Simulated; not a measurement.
# Monolayer Te2Mo: relaxation and tunnelling images, part 2 of 3

Aim: relax monolayer Te2Mo, then simulate its STM images at several biases.

DFT PBE+D3(BJ), scalar-relativistic, plane waves, PAW. Earlier steps stand in the parts before.

### Step 4. Relaxing the atoms

Input file input.yaml:

```yaml
crystal:
  lattice:
    - [3.5056498135, 2.9e-09, 0.0]
    - [-1.7528249092, 3.0359817938, 0.0]
    - [0.0, 0.0, 23.6342612345]
  atoms:
    - { symbol: Te, position: [0.3333333333, 0.6666666667, 0.4231145582] }
    - { symbol: Mo, position: [0.6666666667, 0.3333333333, 0.500000031] }
    - { symbol: Te, position: [0.3333333333, 0.6666666667, 0.5768854418] }
basis:
  ecutwfc: 420.0
  fft_grid_basis: typed
kpoints:
  mp_grid: { grid: [9, 9, 1] }
hamiltonian:
  xc: pbe
  dispersion: d3bj
scf:
  occupations: { method: gaussian, width: 0.05 }
output:
  forces: true
  eigenvalues: true
efield:
  axis: 3
  dipole_correction: true
  ramp_width: 0.04
relax:
  adjacent_minimum: "off"
  f_tol: 0.04
  max_steps: 40
```

Command:

```console
> dft run input.yaml --threads 1 --pin off --max-ram 2211MiB --backend cpu --events-out ev --progress --plain --runs-dir out
```

Log:

```text
Warning: RAYON_NUM_THREADS=1 ignored (pool sized by the plan → 1); use --threads N
Engine: dft, x86_64-unknown-linux-gnu
Pseudopotentials: kind: paw
Pseudopotential: Te, paw, valence charge 16, recommended cutoff 420 eV (normal), Te.paw
Pseudopotential: Mo, paw, valence charge 14, recommended cutoff 420 eV (normal), Mo.paw
Functional definition: PBE
  parameter kappa = 0.804
  parameter beta = 0.06672455060314922
  exchange = pbe_x(kappa = kappa, mu = beta*pi^2/3)
  correlation = pbe_c(beta = beta)
Crystal: 3 atoms, lattice volume = 251.542 Å³
Basis set: ecut = 420 eV, 4873 PW (Γ), exchange–correlation on 48×48×320 points (8 copies of the dense FFT grid, shifted against one another)
Bands: 28, of which v1, the nominal top of the filled ones, is band 23 counted from 1 (22 counted from 0)
Symmetry: 6 space group operations
k-points: 12 of 81 (time reversal used)
Non-local potential: Te, projectors of the file, l = 0: 2, l = 1: 2, l = 2: 2, l = 3: 2
Non-local potential: Mo, projectors of the file, l = 0: 3, l = 1: 2, l = 2: 2, l = 3: 1
PAW form: soft (Blöchl's): semilocal exchange-correlation on the pseudo side does not see the compensation charge
PAW one-centre angular grid: Te, 590 points (default); XC on 64 Gauss nodes
PAW one-centre angular grid: Mo, 590 points (default); XC on 64 Gauss nodes
Initial density: superposition of atomic densities (neutral atoms: chi_scale 0, normalization atom), corrected by the library's trained network
Initial wavefunctions: pseudopotential atomic-orbital guess
Functional: x = pbe(κ = 0.804, μ = 0.2195149727645171), c = pbe(β = 0.06672455060314922)
SCF iter   1: F=—  HF=-18917.909125 eV  |F-HF|=—  |Δ(HF+E_count)|=         —  Δρ=2.70e-3  dr2=7.17e-3  ethr=1.77e-3  p=-0.000 e·Å  D=-1.28e-8 V/Å  ΔV_dip=0.00 eV  dr2_dipole=6.89e-8  V_vac-E_F(+/−)=4.35/4.35 eV  ⟨swp⟩=10.1  Hψ=1779  notcnv=0
efield: sawtooth ramp at fractional position 0.9800 (placed from the atoms, in the widest stretch of the axis that holds none; the zero of the levels goes with the place), width 0.0400; the density the first Hamiltonian is built on has a dipole p = -0.000 e·Å; the dipole correction subtracts the counter field D = -1.28e-8 V/Å, which shifts the + side's vacuum level by +0.00 eV against the − side's; the planar-averaged density in the ramp window peaks in size at 1.3e-5 e/Å³
preconditioner: auto → none  [insulator: Δε(μ)=1.206 eV  Ē_g=7.277 eV  σ=0.050 eV  W_gap=1.00  n_scr=14 (ndim 8)  ℏωp=9.9 eV  f_vac=0.680  D(μ)=0.00/eV (n_scr^D=0)  ε∞_Penn≈2.9]
SCF iter   2: F=—  HF=-18917.914630 eV  |F-HF|=—  |Δ(HF+E_count)|=   5.51e-3  Δρ=1.59e-3  dr2=9.58e-3  ethr=1.56e-5  p=-0.000 e·Å  D=-1.57e-4 V/Å  ΔV_dip=0.00 eV  dr2_dipole=3.94e-6  V_vac-E_F(+/−)=4.22/4.21 eV  ⟨swp⟩=2.2  Hψ=604  notcnv=0  defer=12
SCF iter   3: F=—  HF=-18917.919704 eV  |F-HF|=—  |Δ(HF+E_count)|=   5.07e-3  Δρ=2.22e-3  dr2=4.36e-2  ethr=1.56e-5  p=0.001 e·Å  D=7.33e-4 V/Å  ΔV_dip=-0.02 eV  dr2_dipole=6.19e-5  V_vac-E_F(+/−)=4.37/4.39 eV  ⟨swp⟩=2.8  Hψ=695  notcnv=0  defer=12  recentre
SCF iter   4: F=—  HF=-18917.914610 eV  |F-HF|=—  |Δ(HF+E_count)|=   5.09e-3  Δρ=1.03e-3  dr2=8.45e-4  ethr=1.56e-5  p=-0.000 e·Å  D=-1.86e-4 V/Å  ΔV_dip=0.00 eV  dr2_dipole=4.59e-6  V_vac-E_F(+/−)=4.26/4.25 eV  ⟨swp⟩=2.0  Hψ=455  notcnv=0  defer=12
SCF iter   5: F=—  HF=-18917.916102 eV  |F-HF|=—  |Δ(HF+E_count)|=   1.49e-3  Δρ=2.79e-4  dr2=1.19e-3  ethr=1.84e-6  p=0.002 e·Å  D=1.67e-3 V/Å  ΔV_dip=-0.04 eV  dr2_dipole=3.26e-4  V_vac-E_F(+/−)=4.21/4.25 eV  ⟨swp⟩=2.0  Hψ=439  notcnv=0  defer=12
SCF iter   6: F=-18917.916085 eV  HF=-18917.916092 eV  |F-HF|=7.09e-6  |Δ(HF+E_count)|=   1.02e-5  Δρ=8.58e-5  dr2=2.00e-5  ethr=8.70e-8  p=-0.000 e·Å  D=-5.18e-5 V/Å  ΔV_dip=0.00 eV  dr2_dipole=2.15e-7  V_vac-E_F(+/−)=4.23/4.23 eV  ⟨swp⟩=11.8  Hψ=1750  notcnv=0
SCF 1 converged in 6 iterations: F = -18917.916085 eV  dr2 = 2.00e-5
relax step   1: F+E_penalty+E_count = -18917.91608479 eV  Δ(F+E_penalty+E_count) = +0.000e0 eV  max|allowed force component| = 1.315e-2 eV/Å  Δτ_max = 0.0000 Å  (6 SCF iters, dr2 threshold 4.00e-5 eV, accepted)
Initial density: handed on by an earlier stage of this run
Initial wavefunctions: those handed on with the density
iter 1 solved again at ethr=4.36e-8 eV; its pass at ethr=3.10e-3 eV (dr2=2.00e-5 eV) is discarded
SCF iter   1: F=—  HF=-18917.916068 eV  |F-HF|=—  |Δ(HF+E_count)|=         —  Δρ=8.58e-5  dr2=2.00e-5  ethr=4.36e-8  p=-0.000 e·Å  D=-5.18e-5 V/Å  ΔV_dip=0.00 eV  dr2_dipole=2.18e-7  V_vac-E_F(+/−)=4.23/4.23 eV  ⟨swp⟩=1.0  Hψ=960  notcnv=0
efield: sawtooth ramp at fractional position 0.9800 (handed on by an earlier solve), width 0.0400; the density the first Hamiltonian is built on has a dipole p = -0.000 e·Å; the dipole correction subtracts the counter field D = -5.18e-5 V/Å, which shifts the + side's vacuum level by +0.00 eV against the − side's; the planar-averaged density in the ramp window peaks in size at 4.5e-6 e/Å³
preconditioner: auto → none  [insulator: Δε(μ)=1.185 eV  Ē_g=7.272 eV  σ=0.050 eV  W_gap=1.00  n_scr=14 (ndim 8)  ℏωp=9.9 eV  f_vac=0.679  D(μ)=0.00/eV (n_scr^D=0)  ε∞_Penn≈2.9]
SCF iter   2: F=—  HF=-18917.916101 eV  |F-HF|=—  |Δ(HF+E_count)|=   3.24e-5  Δρ=8.71e-5  dr2=7.00e-5  ethr=4.36e-8  p=0.000 e·Å  D=2.28e-4 V/Å  ΔV_dip=-0.01 eV  dr2_dipole=5.93e-6  V_vac-E_F(+/−)=4.23/4.23 eV  ⟨swp⟩=2.0  Hψ=468  notcnv=0
SCF iter   3: F=—  HF=-18917.916102 eV  |F-HF|=—  |Δ(HF+E_count)|=   9.98e-7  Δρ=6.23e-5  dr2=7.69e-5  ethr=4.36e-8  p=-0.000 e·Å  D=-3.50e-4 V/Å  ΔV_dip=0.01 eV  dr2_dipole=1.42e-5  V_vac-E_F(+/−)=4.24/4.23 eV  ⟨swp⟩=3.0  Hψ=669  notcnv=0
SCF iter   4: F=—  HF=-18917.916097 eV  |F-HF|=—  |Δ(HF+E_count)|=   5.28e-6  Δρ=4.36e-5  dr2=1.71e-5  ethr=4.36e-8  p=0.000 e·Å  D=1.57e-5 V/Å  ΔV_dip=-0.00 eV  dr2_dipole=3.05e-8  V_vac-E_F(+/−)=4.23/4.24 eV  ⟨swp⟩=2.0  Hψ=383  notcnv=0
SCF iter   5: F=—  HF=-18917.916095 eV  |F-HF|=—  |Δ(HF+E_count)|=   1.54e-6  Δρ=1.86e-5  dr2=9.43e-7  ethr=3.71e-8  p=-0.000 e·Å  D=-2.11e-5 V/Å  ΔV_dip=0.00 eV  dr2_dipole=4.87e-8  V_vac-E_F(+/−)=4.23/4.23 eV  ⟨swp⟩=1.8  Hψ=333  notcnv=0
SCF iter   6: F=-18917.916096 eV  HF=-18917.916096 eV  |F-HF|=9.64e-8  |Δ(HF+E_count)|=   6.92e-7  Δρ=5.92e-6  dr2=4.30e-8  ethr=2.17e-10  p=-0.000 e·Å  D=-4.50e-6 V/Å  ΔV_dip=0.00 eV  dr2_dipole=1.69e-9  V_vac-E_F(+/−)=4.23/4.23 eV  ⟨swp⟩=8.7  Hψ=1515  notcnv=0
SCF 2 converged in 6 iterations: F = -18917.916096 eV  dr2 = 4.30e-8
relax step   2: F+E_penalty+E_count = -18917.91609583 eV  Δ(F+E_penalty+E_count) = -1.104e-5 eV  max|allowed force component| = 1.107e-2 eV/Å  Δτ_max = 0.0000 Å  (6 SCF iters, accepted)
SCF converged after 6 iterations
Free energy (F): -18917.916096 eV
Harris-Foulkes:  -18917.916096 eV  (|F-HF|=9.64e-8)
Internal energy: -18917.916096 eV  (E = F + TS)
E sigma→0 (E₀):  -18917.916096 eV
Fermi energy:    0.878373 eV
Dipole field:    D = 0.000045 V/Å  (p = 0.000062 e·Å, saw-weighted, corrected)
Work function:   Φ+ = 4.2324 eV   Φ− = 4.2335 eV
Levels:          The Fermi level and band energies are counted from a zero that moves with the ramp; work functions are not
--- Per-component energies (eV) ---
  E_band       = -1124.717078
  E_kinetic    = 804.212381
  E_local      = -44665.815218  (includes V_loc(G=0)·N_el)
  E_nonlocal   = -476.344199
  E_hartree    = 22278.268440
  E_xc         = -432.609206
  E_vxc        = -438.046446  (∫ρ·V_xc dr)
  E_paw        = -12526.993249  (= ΣΔE_a)
  E_vpaw       = -905.253735  (= ΣTr[D̂ρ^β])
  E_aug_tail   = -0.000314  (compensation charges beyond the density's cutoff)
  E_efield     = 0.000000  (sawtooth field / dipole correction)
  E_vefield    = 0.000000  (∫n·V_field dr)
  E_ewald      = 16102.566865
  E_disp       = -1.201595  (pairwise vdW)
  E_smearing   = -0.000000  (= −TS)
  E_closure    = -0.000000  (closes the sum)
  Σ components = -18917.916096   (vs F -18917.916096, Δ=0.00e0)
--- Forces (eV/Å), atoms counted from 1 ---
  atom   1  Te     0.00000000    -0.00000000     0.01106546
  atom   2  Mo    -0.00000000     0.00000000    -0.00005484
  atom   3  Te     0.00000000    -0.00000000    -0.01102798
  max |Σ_I F_I| component: 1.74e-5 eV/Å
--- Band table (eV; the first three rows and the last of 12) ---
  k-point 0: bands = ["-60.3729", "-36.2578", "-36.2578", "-36.2475", "-36.2475", "-36.1853", "-36.1853", "-36.1745", "-36.1745", "-36.1615", "-36.1532", "-34.5446", "-34.3799", "-34.3799", "-12.4151", "-11.4936", "-4.7618", "-1.5817", "-1.3111", "-1.3111", "-0.5352", "-0.5352", "-0.2925", "3.4759", "3.4759", "3.7488", "3.7488", "4.4214"]
  k-point 1: bands = ["-60.3718", "-36.2567", "-36.2549", "-36.2493", "-36.2449", "-36.1864", "-36.1859", "-36.1780", "-36.1748", "-36.1604", "-36.1518", "-34.5363", "-34.3969", "-34.3831", "-12.2405", "-11.3705", "-4.5711", "-1.8476", "-1.6898", "-1.1671", "-0.7572", "-0.4698", "-0.2998", "2.8428", "2.8489", "3.3865", "3.6051", "4.6814"]
  k-point 2: bands = ["-60.3689", "-36.2547", "-36.2538", "-36.2475", "-36.2384", "-36.1890", "-36.1873", "-36.1860", "-36.1754", "-36.1577", "-36.1482", "-34.5154", "-34.4396", "-34.3911", "-11.7459", "-11.0233", "-4.0938", "-2.6339", "-2.4819", "-1.2367", "-0.7976", "-0.7806", "-0.4754", "1.8722", "2.4729", "2.6789", "3.8252", "5.1965"]
  k-point 11: bands = ["-60.3621", "-36.2610", "-36.2390", "-36.2350", "-36.2345", "-36.2057", "-36.1951", "-36.1807", "-36.1803", "-36.1539", "-36.1401", "-34.4967", "-34.4660", "-34.4550", "-10.0138", "-9.8339", "-4.2980", "-4.1541", "-3.5811", "-2.7475", "-2.6430", "-1.5166", "0.2854", "1.4713", "2.0987", "2.8836", "4.4377", "5.4160"]
--- Relaxed structure (2 steps of the walk, 2 accepted, 0 SCFs on fresh bases) ---
  F+E_penalty+E_count = -18917.91609583 eV   max|allowed force component| = 1.107e-2 eV/Å
  atoms:
    - { symbol: Te, position: [0.33333333333333337, 0.6666666666666667, 0.4231145582] }
    - { symbol: Mo, position: [0.6666666666666666, 0.3333333333333333, 0.500000031] }
    - { symbol: Te, position: [0.33333333333333337, 0.6666666666666667, 0.5768854418] }
```

Wall time 7.9 s (1 thread of Intel Xeon 6975P-C (Granite Rapids), shared host); peak memory 0.49 GiB.

Relaxation path:

| step | E - E(step 1) (eV/cell) | largest force component (eV/Å) |
| --- | --- | --- |
| 1 | 0.0000 | 0.0132 |
| 2 | 0.0000 | 0.0111 |

Step 1 is the start.

Read from this run: gap on the mesh 1.19 eV.

[end of part 2 of 3]
